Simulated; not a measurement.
# Ge: a test of stability by relaxation

Aim: for Ge, disturb the structure and relax it again.

Computed with an electronic-structure code (DFT PBEsol, scalar-relativistic, plane waves, PAW, unless a step's input says otherwise).

5 further runs of the same task are left out: 5 set aside as unsound or not needed.

## 1. The structure to begin with

The structure is hexagonal, space group P6_3/mmc (No. 194). The conventional cell has a = 3.797 Å, b = 3.797 Å, c = 6.249 Å, α = 90.00°, β = 90.00°, γ = 120.00°. Around Ge (site symmetry -3m) lie 6 Ge at 2.69 Å. Ge (site symmetry -6m2) has 6 Ge at 2.69 Å in its first shell of neighbours.

As a file:

```cif
data_structure
_symmetry_space_group_name_H-M 'P6_3/mmc'
_symmetry_Int_Tables_number 194
_cell_length_a 3.7971
_cell_length_b 3.7971
_cell_length_c 6.2493
_cell_angle_alpha 90.000
_cell_angle_beta 90.000
_cell_angle_gamma 120.000
_cell_volume 78.03
loop_
_atom_site_label
_atom_site_type_symbol
_atom_site_symmetry_multiplicity
_atom_site_Wyckoff_symbol
_atom_site_fract_x
_atom_site_fract_y
_atom_site_fract_z
_atom_site_occupancy
Ge1 Ge 2 a 0.00000 0.00000 0.00000 1
Ge2 Ge 2 d 0.33333 0.66667 0.75000 1
```

It goes back to an entry of the Materials Project, which need not be the stable form.

It is built from the cell relaxed beforehand with the same method (19.51 Å³/atom).

## 2. The reference: the undisturbed cell on the scan's mesh

Input file input.yaml:

```yaml
crystal:
  lattice:
    - [-3.797052877, 0.0, 0.0]
    - [0.0, 6.576688502, 0.0]
    - [1.8985264385, -3.288344251, -6.2493425294]
  atoms:
    - { symbol: Ge, position: [0.9644257224, 0.9644257224, 0.9288514448] }
    - { symbol: Ge, position: [0.4644257224, 0.4644257224, 0.9288514448] }
    - { symbol: Ge, position: [0.7144257224, 0.7144257224, 0.4288514448] }
    - { symbol: Ge, position: [0.2144257224, 0.2144257224, 0.4288514448] }
    - { symbol: Ge, position: [0.5894242776, 0.922757611, 0.1788485552] }
    - { symbol: Ge, position: [0.0894242776, 0.422757611, 0.1788485552] }
    - { symbol: Ge, position: [0.3394242776, 0.0060909443, 0.6788485552] }
    - { symbol: Ge, position: [0.8394242776, 0.5060909443, 0.6788485552] }
basis:
  ecutwfc: 420
kpoints:
  mp_grid: { grid: [10, 10, 10] }
hamiltonian:
  xc: pbesol
scf:
  occupations: { method: gaussian, width: 0.15 }
output:
  forces: true
  stress: true
  eigenvalues: true
```

Run with:

```bash
> dft run input.yaml --threads 2 --pin off --max-ram 5120MiB --backend cpu --events-out ev --progress --plain --runs-dir out
```

Log (excerpt; [...] marks lines left out):

```text
Warning: the atoms were moved onto the symmetric positions of the space group found under crystal.symmetry.tolerance 1.0e-5 (fractional; no operation is sought that the atoms, as they stand in a round, miss by more than twice it, and no atom is moved by as much as it), and the run uses [...]
Warning: RAYON_NUM_THREADS=2 ignored (pool sized by the plan → 2); use --threads N
[...]
Pseudopotentials: kind: paw
Pseudopotential: Ge, paw, valence charge 14, recommended cutoff 420 eV (normal), Ge.paw
Functional definition: PBEsol
[...]
Crystal: 8 atoms, lattice volume = 156.059 Å³
Basis set: ecut = 420 eV, 3041 PW (Γ), exchange–correlation on 54×90×100 points (8 copies of the dense FFT grid, shifted against one another)
Bands: 68, of which v1, the nominal top of the filled ones, is band 56 counted from 1 (55 counted from 0)
Symmetry: 16 space group operations
Space group: P63/mmc (ITA 194), of the structure as read, at distance tolerance 5.4e-5 Å
k-points: 171 of 1000
[...]
SCF iter   1: F=—  HF=-34026.239723 eV  |F-HF|=—  |Δ(HF+E_count)|=         —  Δρ=2.60e-3  dr2=1.17e-2  ethr=1.77e-3  ⟨swp⟩=5.8  Hψ=40853  notcnv=0  defer=30
[...]
SCF iter   7: F=-34026.232373 eV  HF=-34026.232373 eV  |F-HF|=2.59e-8  |Δ(HF+E_count)|=   6.46e-8  Δρ=3.63e-6  dr2=1.90e-8  ethr=8.93e-11  ⟨swp⟩=8.0  Hψ=42464  notcnv=0
[...]
SCF converged after 7 iterations
Free energy (F): -34026.232373 eV
[...]
E sigma→0 (E₀):  -34026.212901 eV
Entropy (-TS):   -0.038944 eV (-4.868 meV/atom)
Fermi energy:    10.254232 eV
[...]
--- Forces (eV/Å), atoms counted from 1 ---
  atom   1  Ge     0.00000000    -0.00000000     0.00000000
  atom   2  Ge     0.00000000    -0.00000000     0.00000000
  atom   3  Ge     0.00000000    -0.00000000     0.00000000
  atom   4  Ge     0.00000000    -0.00000000     0.00000000
  atom   5  Ge    -0.00000000     0.00070387    -0.00000000
  atom   6  Ge    -0.00000000     0.00070387    -0.00000000
  atom   7  Ge    -0.00000000    -0.00070387     0.00000000
  atom   8  Ge    -0.00000000    -0.00070387     0.00000000
[...]
--- Stress (GPa, compression-positive) ---
        0.003001       0.000000       0.000000
        0.000000      -0.048209      -0.000000
        0.000000      -0.000000      -0.062338
  P = ⅓ Tr σ = -0.0358 GPa (-0.358 kbar)
--- Band table (eV; the first three rows and the last of 171) ---
[...]
```

It took 49 s on 2 threads of Arm Neoverse V2, shared host; peak memory 1.3 GiB.

The cell is repeated 2 times, 8 atoms in all. Reference values: F = -34026.2324 eV; pressure -0.04 GPa; largest force 0.001 eV/Å; gap on the mesh none (metal).

## 3. Changed: ecutwfc 33.1 Ry

Changes to input.yaml since step 2:

```diff
@@ -15,3 +15,3 @@
 basis:
-  ecutwfc: 420
+  ecutwfc: "33.1 Ry"
 kpoints:
@@ -24,3 +24,3 @@
   forces: true
+  eigenvalues: true
   stress: true
-  eigenvalues: true
```

Run with:

```bash
> dft run input.yaml --threads 2 --pin off --max-ram 5120MiB --backend cpu --events-out ev --progress --plain --runs-dir out
```

Log (excerpt; [...] marks lines left out):

```text
Warning: the atoms were moved onto the symmetric positions of the space group found under crystal.symmetry.tolerance 1.0e-5 (fractional; no operation is sought that the atoms, as they stand in a round, miss by more than twice it, and no atom is moved by as much as it), and the run uses [...]
Warning: RAYON_NUM_THREADS=2 ignored (pool sized by the plan → 2); use --threads N
[...]
[... 3 set-up lines as earlier in the session ...]
[...]
Crystal: 8 atoms, lattice volume = 156.059 Å³
Basis set: ecut = 450.3484423711014 eV, 3417 PW (Γ), exchange–correlation on 54×96×108 points (8 copies of the dense FFT grid, shifted against one another)
Bands: 68, of which v1, the nominal top of the filled ones, is band 56 counted from 1 (55 counted from 0)
[... 2 set-up lines as earlier in the session ...]
k-points: 171 of 1000
[...]
SCF iter   1: F=—  HF=-34026.243175 eV  |F-HF|=—  |Δ(HF+E_count)|=         —  Δρ=2.59e-3  dr2=1.17e-2  ethr=1.77e-3  ⟨swp⟩=5.8  Hψ=40902  notcnv=0  defer=29
[...]
SCF iter   7: F=-34026.235579 eV  HF=-34026.235579 eV  |F-HF|=7.70e-9  |Δ(HF+E_count)|=   4.73e-8  Δρ=2.45e-6  dr2=1.39e-8  ethr=8.93e-11  ⟨swp⟩=8.1  Hψ=42715  notcnv=0
[...]
SCF converged after 7 iterations
Free energy (F): -34026.235579 eV
[...]
E sigma→0 (E₀):  -34026.216107 eV
Entropy (-TS):   -0.038945 eV (-4.868 meV/atom)
Fermi energy:    10.254047 eV
[...]
--- Forces (eV/Å), atoms counted from 1 ---
  atom   1  Ge     0.00000000    -0.00000000     0.00000000
  atom   2  Ge     0.00000000     0.00000000     0.00000000
  atom   3  Ge     0.00000000    -0.00000000     0.00000000
  atom   4  Ge     0.00000000     0.00000000     0.00000000
  atom   5  Ge     0.00000000     0.00070371    -0.00000000
  atom   6  Ge     0.00000000     0.00070371    -0.00000000
  atom   7  Ge     0.00000000    -0.00070371     0.00000000
  atom   8  Ge     0.00000000    -0.00070371     0.00000000
[...]
--- Stress (GPa, compression-positive) ---
        0.002360       0.000000       0.000000
        0.000000      -0.048935      -0.000000
        0.000000      -0.000000      -0.063896
  P = ⅓ Tr σ = -0.0368 GPa (-0.368 kbar)
--- Band table (eV; the first three rows and the last of 171) ---
[...]
```

It took 50 s on 2 threads of Arm Neoverse V2, shared host; peak memory 1.4 GiB.

```
    run     ending  energy change  pressure (GPa)  gap (eV)  force (eV/Å)  cycles  time
 step 2  converged              0             0.0      0.00          0.00       7  49 s
variant  converged  -0.4 meV/atom             0.0      0.00          0.00       7  50 s
```

Changing the cutoff leaves the energy as it was (-0.4 meV/atom).

## 4. The disturbance

All atoms moved at random, sigma 0.02 Å a component. Displacements in the unstrained cell, with the mean shift removed:

```
atom  ux (Å)  uy (Å)  uz (Å)
 Ge1  -0.008   0.022  -0.026
 Ge2   0.016   0.004   0.025
 Ge3   0.000  -0.005  -0.009
 Ge4   0.002  -0.010   0.011
 Ge5   0.013   0.029  -0.004
 Ge6  -0.008  -0.018  -0.033
 Ge7  -0.003   0.007   0.022
 Ge8  -0.012  -0.030   0.014
```

## 5. Single point of the disturbed structure

Input file input.yaml:

```yaml
crystal:
  lattice:
    - [-3.797052877, 0.0, 0.0]
    - [0.0, 6.576688502, 0.0]
    - [1.8985264385, -3.288344251, -6.2493425294]
  atoms:
    - { symbol: Ge, position: [0.9685640216, 0.9698597013, 0.9330874226] }
    - { symbol: Ge, position: [0.4582050669, 0.4630928487, 0.9248975641] }
    - { symbol: Ge, position: [0.715193304, 0.7143444702, 0.4302332844] }
    - { symbol: Ge, position: [0.2128648692, 0.2120325887, 0.4270221551] }
    - { symbol: Ge, position: [0.5863467916, 0.9274961999, 0.1794244496] }
    - { symbol: Ge, position: [0.0943324967, 0.4227427783, 0.184196229] }
    - { symbol: Ge, position: [0.3383656608, 0.0053891616, 0.6753772571] }
    - { symbol: Ge, position: [0.8415277892, 0.5004422516, 0.6765616381] }
basis:
  ecutwfc: 420
kpoints:
  mp_grid: { grid: [10, 10, 10] }
hamiltonian:
  xc: pbesol
scf:
  occupations: { method: gaussian, width: 0.15 }
output:
  forces: true
  stress: true
  eigenvalues: true
```

Run with:

```bash
> dft run input.yaml --threads 2 --pin off --max-ram 5120MiB --backend cpu --events-out ev --progress --plain --runs-dir out
```

Log:

```text
Warning: RAYON_NUM_THREADS=2 ignored (pool sized by the plan → 2); use --threads N
Engine: dft, aarch64-unknown-linux-gnu
[... 3 set-up lines as earlier in the session ...]
  exchange = pbesol_x
  correlation = pbesol_c
Crystal: 8 atoms, lattice volume = 156.059 Å³
Basis set: ecut = 420 eV, 3041 PW (Γ), exchange–correlation on 54×90×100 points (8 copies of the dense FFT grid, shifted against one another)
Bands: 68, of which v1, the nominal top of the filled ones, is band 56 counted from 1 (55 counted from 0)
Symmetry: 1 space group operations
Space group: P1 (ITA 1), of the structure as read, at distance tolerance 5.4e-5 Å
k-points: 504 of 1000 (time reversal used)
Non-local potential: Ge, projectors of the file, l = 0: 2, l = 1: 2, l = 2: 3, l = 3: 1
PAW form: soft (Blöchl's): semilocal exchange-correlation on the pseudo side does not see the compensation charge
PAW frozen core: Ge, regenerated for the run's functional, and the local potential with it (the file was generated under x = pbe(κ = 0.804, μ = 0.2195149727645171), c = pbe(β = 0.06672455060314922))
PAW one-centre angular grid: Ge, 590 points (default); XC on 64 Gauss nodes
Initial density: superposition of atomic densities (neutral atoms: chi_scale 0, normalization atom), corrected by the library's trained network
Initial wavefunctions: pseudopotential atomic-orbital guess
Functional: x = pbesol(κ = 0.804, μ = 0.12345679012345678), c = pbesol(β = 0.046)
SCF iter   1: F=—  HF=-34026.222157 eV  |F-HF|=—  |Δ(HF+E_count)|=         —  Δρ=2.60e-3  dr2=1.19e-2  ethr=1.77e-3  ⟨swp⟩=5.7  Hψ=120373  notcnv=0  defer=82
preconditioner: auto → Kerker (q_TF=auto, 2.582 Å⁻¹)  [metal: Δε(μ)=0.003 eV  Ē_g=22.328 eV  σ=0.150 eV  W_gap=0.01  n_scr=46 (ndim 8)  ℏωp=31.5 eV  f_vac=0.001  D(μ)=3.49/eV (n_scr^D=20)]
SCF iter   2: F=—  HF=-34026.215703 eV  |F-HF|=—  |Δ(HF+E_count)|=   6.45e-3  Δρ=1.53e-3  dr2=4.66e-3  ethr=1.06e-5  ⟨swp⟩=2.0  Hψ=68113  notcnv=0  defer=76
SCF iter   3: F=—  HF=-34026.214874 eV  |F-HF|=—  |Δ(HF+E_count)|=   8.30e-4  Δρ=4.73e-4  dr2=4.92e-4  ethr=4.16e-6  ⟨swp⟩=2.0  Hψ=38885  notcnv=0  defer=76
SCF iter   4: F=—  HF=-34026.214784 eV  |F-HF|=—  |Δ(HF+E_count)|=   8.93e-5  Δρ=9.91e-5  dr2=1.12e-5  ethr=4.39e-7  ⟨swp⟩=2.0  Hψ=40128  notcnv=0  defer=76
SCF iter   5: F=—  HF=-34026.214798 eV  |F-HF|=—  |Δ(HF+E_count)|=   1.37e-5  Δρ=4.24e-5  dr2=2.51e-6  ethr=9.97e-9  ⟨swp⟩=2.0  Hψ=60230  notcnv=0  defer=76
SCF iter   6: F=—  HF=-34026.214796 eV  |F-HF|=—  |Δ(HF+E_count)|=   1.82e-6  Δρ=1.63e-5  dr2=4.78e-7  ethr=2.24e-9  ⟨swp⟩=2.0  Hψ=60414  notcnv=0  defer=76
Error: SIGTERM received: cancelled by the caller after 6 completed SCF iterations
```

Wall time 2.6 min (2 threads of Arm Neoverse V2, shared host).

It was stopped at the time limit.

## 6. The undisturbed cell

Input file input.yaml:

```yaml
crystal:
  lattice:
    - [3.797052877, 0.0, 0.0]
    - [-1.8985264385, 3.288344251, 0.0]
    - [0.0, 0.0, 6.2493425294]
  atoms:
    - { symbol: Ge, position: [0.0, 0.0, 0.0711485552] }
    - { symbol: Ge, position: [0.0, 0.0, 0.5711485552] }
    - { symbol: Ge, position: [0.3333333333, 0.6666666667, 0.8211514448] }
    - { symbol: Ge, position: [0.6666666667, 0.3333333333, 0.3211514448] }
basis:
  ecutwfc: 420
kpoints:
  mp_grid: { grid: [12, 12, 6] }
hamiltonian:
  xc: pbesol
scf:
  occupations: { method: gaussian, width: 0.15 }
output:
  forces: true
  stress: true
  eigenvalues: true
  write_density: true
  write_potential: true
  elf: true
  volumetric_format: npy
```

Run with:

```bash
> dft run input.yaml --threads 2 --pin off --max-ram 5120MiB --backend cpu --events-out ev --progress --plain --runs-dir out
```

Log:

```text
Warning: the atoms were moved onto the symmetric positions of the space group found under crystal.symmetry.tolerance 1.0e-5 (fractional; no operation is sought that the atoms, as they stand in a round, miss by more than twice it, and no atom is moved by as much as it), and the run uses the moved positions. Before a round's move an operation carried an atom to 1.81e-5 Å from where it should land, the largest such distance. Atom 0 (counting from 0) moved farthest, by 9.03e-6 Å; the longest move in fractions of the cell, of whichever atom, is 0.14 of the tolerance, in 1 round. To run the atoms as typed, lower crystal.symmetry.tolerance until the operations that they miss are no longer found, or set crystal.symmetry.detect: false (a key that needs symmetry detection or time reversal refuses this as the deck is read). The positions used, in the order of the run's atom list: position: [0.0, 0.0, 0.07115]; position: [0.0, 0.0, 0.57115]; position: [0.3333333333333333, 0.6666666666666667, 0.82115]; position: [0.6666666666666667, 0.3333333333333333, 0.32115]; The lattice was moved too: crystal.lattice keeps the space group found at crystal.symmetry.tolerance 1.0e-5 only nearly: the operation that it misses by the most changes a squared length by the fraction 2.74e-12. The run uses the lattice that is a stretch of the typed one, with no rotation, onto the one that keeps every operation to a double's rounding (on a very oblique basis the stretch itself rounds by more); the deck's lattice vector that moved farthest moved by 3.01e-12 Å. To run the lattice as typed, set crystal.symmetry.detect: false, as for the atoms. crystal.lattice made exact, in Å and degrees: [[3.7970528770030083, 0.0, 0.0], [-1.8985264385015042, 3.288344250997395, 0.0], [0.0, 0.0, 6.2493425294]]. Pasted over the deck's crystal.lattice, beside positions in fractional coordinates, it runs the same cell (given as lengths and angles, that cell in the form's own orientation, a rigid turn of the misfit's size from the one run here, for which a checkpoint.post_process_only pass over this run's state can be refused: where this run relaxes nothing, give such a pass this deck's own crystal.lattice, as typed; behind a relaxation, as crystal.lattice, the state's own cell, identity.cell in its checkpoint.json), and a matrix so pasted ends this notice, except on a very skew basis of the lattice, where the rounding of the pasted numbers themselves can read as a misfit: the cell is then moved again, and that move is told again. The lattice as run is in this notice's lattice.as_run_ang field (Run.prep()["deck_notices"] in Python, the deck_notice line of an events file, deck_notices of dft run --dry-run=json, or deck_notices in record.json in the deck's checkpoint.write directory).
Warning: RAYON_NUM_THREADS=2 ignored (pool sized by the plan → 2); use --threads N
[... 6 set-up lines as earlier in the session ...]
Crystal: 4 atoms, lattice volume = 78.029 Å³
Basis set: ecut = 420 eV, 1521 PW (Γ), exchange–correlation on 54×54×90 points (8 copies of the dense FFT grid, shifted against one another)
Bands: 34, of which v1, the nominal top of the filled ones, is band 28 counted from 1 (27 counted from 0)
Symmetry: 24 space group operations
Space group: P63/mmc (ITA 194), of the structure as read, at distance tolerance 4.3e-5 Å
k-points: 76 of 864
[... 7 set-up lines as earlier in the session ...]
SCF iter   1: F=—  HF=-17013.120543 eV  |F-HF|=—  |Δ(HF+E_count)|=         —  Δρ=2.68e-3  dr2=6.35e-3  ethr=1.77e-3  ⟨swp⟩=5.3  Hψ=9316  notcnv=0  defer=3
preconditioner: auto → Kerker (q_TF=auto, 2.582 Å⁻¹)  [metal: Δε(μ)=0.007 eV  Ē_g=22.352 eV  σ=0.150 eV  W_gap=0.03  n_scr=22 (ndim 8)  ℏωp=31.5 eV  f_vac=0.000  D(μ)=2.11/eV (n_scr^D=22)]
SCF iter   2: F=—  HF=-17013.117285 eV  |F-HF|=—  |Δ(HF+E_count)|=   3.26e-3  Δρ=1.54e-3  dr2=2.43e-3  ethr=1.13e-5  ⟨swp⟩=2.2  Hψ=5343  notcnv=0  defer=3
SCF iter   3: F=—  HF=-17013.116846 eV  |F-HF|=—  |Δ(HF+E_count)|=   4.39e-4  Δρ=5.32e-4  dr2=3.08e-4  ethr=4.34e-6  ⟨swp⟩=2.0  Hψ=2898  notcnv=0  defer=3
SCF iter   4: F=—  HF=-17013.116780 eV  |F-HF|=—  |Δ(HF+E_count)|=   6.66e-5  Δρ=1.07e-4  dr2=5.14e-6  ethr=5.49e-7  ⟨swp⟩=2.3  Hψ=3631  notcnv=0  defer=3
SCF iter   5: F=—  HF=-17013.116778 eV  |F-HF|=—  |Δ(HF+E_count)|=   1.87e-6  Δρ=3.80e-5  dr2=9.45e-7  ethr=9.18e-9  ⟨swp⟩=2.0  Hψ=4569  notcnv=0  defer=3
SCF iter   6: F=—  HF=-17013.116777 eV  |F-HF|=—  |Δ(HF+E_count)|=   6.91e-7  Δρ=1.71e-5  dr2=1.74e-7  ethr=1.69e-9  ⟨swp⟩=2.0  Hψ=4624  notcnv=0  defer=3
SCF iter   7: F=-17013.116777 eV  HF=-17013.116777 eV  |F-HF|=3.66e-8  |Δ(HF+E_count)|=   2.00e-8  Δρ=5.96e-6  dr2=1.79e-8  ethr=1.79e-10  ⟨swp⟩=9.9  Hψ=15648  notcnv=0
SCF 1 converged in 7 iterations: F = -17013.116777 eV  dr2 = 1.79e-8
SCF converged after 7 iterations
Free energy (F): -17013.116777 eV
Harris-Foulkes:  -17013.116777 eV  (|F-HF|=3.66e-8)
Internal energy: -17013.093015 eV  (E = F + TS)
E sigma→0 (E₀):  -17013.104896 eV
Entropy (-TS):   -0.023762 eV (-5.940 meV/atom)
Fermi energy:    10.343338 eV
--- Per-component energies (eV) ---
  E_band       = -492.961568
  E_kinetic    = 444.193506
  E_local      = -8899.544785  (includes V_loc(G=0)·N_el)
  E_nonlocal   = 1671.996263
  E_hartree    = 3893.108781
  E_xc         = -300.669360
  E_vxc        = -259.660328  (∫ρ·V_xc dr)
  E_paw        = -7907.300142  (= ΣΔE_a)
  E_vpaw       = -1236.158428  (= ΣTr[D̂ρ^β])
  E_aug_tail   = 0.001286  (compensation charges beyond the density's cutoff)
  E_ewald      = -5918.550309
  E_core_change = 3.671745  (= ΣΔE_core)
  E_smearing   = -0.023762  (= −TS)
  E_closure    = 0.000000  (closes the sum)
  Σ components = -17013.116777   (vs F -17013.116777, Δ=0.00e0)
--- Forces (eV/Å), atoms counted from 1 ---
  atom   1  Ge     0.00000000     0.00000000     0.00000000
  atom   2  Ge     0.00000000     0.00000000     0.00000000
  atom   3  Ge     0.00000000     0.00000000     0.00000000
  atom   4  Ge     0.00000000    -0.00000000     0.00000000
  max |Σ_I F_I| component: 1.85e-17 eV/Å
--- Stress (GPa, compression-positive) ---
        0.032278       0.000000       0.000000
        0.000000       0.032278       0.000000
        0.000000       0.000000      -0.169869
  P = ⅓ Tr σ = -0.0351 GPa (-0.351 kbar)
--- Band table (eV; the first three rows and the last of 76) ---
  k-point 0: bands = ["-14.4252", "-14.4252", "-14.4086", "-14.4086", "-14.3825", "-14.2829", "-14.2829", "-14.2786", "-14.2786", "-14.2745", "-14.2631", "-14.2631", "-14.2628", "-14.2628", "-14.2622", "-14.2187", "-14.1722", "-14.1722", "-14.1313", "-14.1313", "-2.8279", "0.8015", "1.0375", "9.2601", "9.8888", "9.8888", "10.8975", "11.5429", "11.5429", "12.5452", "13.0845", "13.0845", "14.7371", "15.3198"]
  k-point 1: bands = ["-14.4220", "-14.4220", "-14.4066", "-14.4066", "-14.3773", "-14.3003", "-14.3003", "-14.2982", "-14.2982", "-14.2915", "-14.2495", "-14.2483", "-14.2483", "-14.2414", "-14.2414", "-14.2196", "-14.1728", "-14.1728", "-14.1351", "-14.1351", "-2.7234", "-0.2233", "2.2525", "8.5644", "9.9734", "9.9734", "10.9751", "11.3984", "11.3984", "12.3670", "13.1407", "13.1407", "14.8701", "14.9975"]
  k-point 2: bands = ["-14.4136", "-14.4136", "-14.4032", "-14.4032", "-14.3626", "-14.3215", "-14.3215", "-14.3174", "-14.3174", "-14.3161", "-14.2367", "-14.2303", "-14.2303", "-14.2225", "-14.2214", "-14.2214", "-14.1713", "-14.1713", "-14.1460", "-14.1460", "-2.4098", "-1.1573", "3.7487", "7.0639", "10.2183", "10.2183", "11.0297", "11.0297", "11.1969", "11.9682", "13.3658", "13.3658", "14.3747", "14.3747"]
  k-point 75: bands = ["-14.3834", "-14.3834", "-14.3471", "-14.3471", "-14.3180", "-14.3180", "-14.2932", "-14.2932", "-14.2865", "-14.2865", "-14.2742", "-14.2742", "-14.2496", "-14.2496", "-14.2303", "-14.2303", "-14.2030", "-14.2030", "-14.1979", "-14.1979", "1.6066", "1.6066", "1.9158", "1.9158", "5.3783", "5.3783", "9.5138", "9.5138", "11.1040", "11.1040", "12.1544", "12.1544", "17.2441", "17.2441"]
```

Run time: 6.5 s. Hardware: 2 threads of Arm Neoverse V2, shared host; peak memory 0.43 GiB.

Density in a lattice plane of the grid's cell (edges 3.80 and 6.25 Å, at 0.000 of the third edge), which holds Ge.

Ten even steps from '0' (0.11 e/Å³) to '9' (43.74 e/Å³):
```
00000000000000
00000000000000
00000000000000
00000000000000
00000000000000
00000000000000
10000000000000
84000000000004
94000000000004
10000000000000
00000000000000
00000000000000
00000000000000
00000000000000
00000000000000
00000000000000
10000000000000
84000000000004
94000000000004
10000000000000
```
Columns run along the first of these edges and rows up along the second, over one cell in 14 and 20 even steps from the bottom left corner. Atoms in the plane (fractional): Ge at (0.00, 0.07), Ge at (0.00, 0.57).

ELF in the same plane.

Ten even steps from '0' (0.04) to '9' (0.47):
```
67899877789987
67889988899887
44568988898654
44568988898654
67788998998877
77899887889987
23799855589973
00489743479840
00389743479830
12689854589862
67899877789987
67889988899887
44568988898654
44568988898654
67788998998877
77899887889987
23799855589973
00489743479840
10389743479830
12689854589862
```
Columns run along the first of these edges and rows up along the second, over one cell in 14 and 20 even steps from the bottom left corner. Atoms in the plane (fractional): Ge at (0.00, 0.07), Ge at (0.00, 0.57).

Both are smooth fields of the valence electrons: close to the nuclei they are not physical.

Maxima of ELF outside the ion cores: 0.58 on the Ge–Ge line, 1.3 Å from Ge.

Reference values: F = -17013.1168 eV; pressure -0.04 GPa; largest force 0.000 eV/Å; gap on the mesh none (metal).

(Continued in part 2 of 2.)
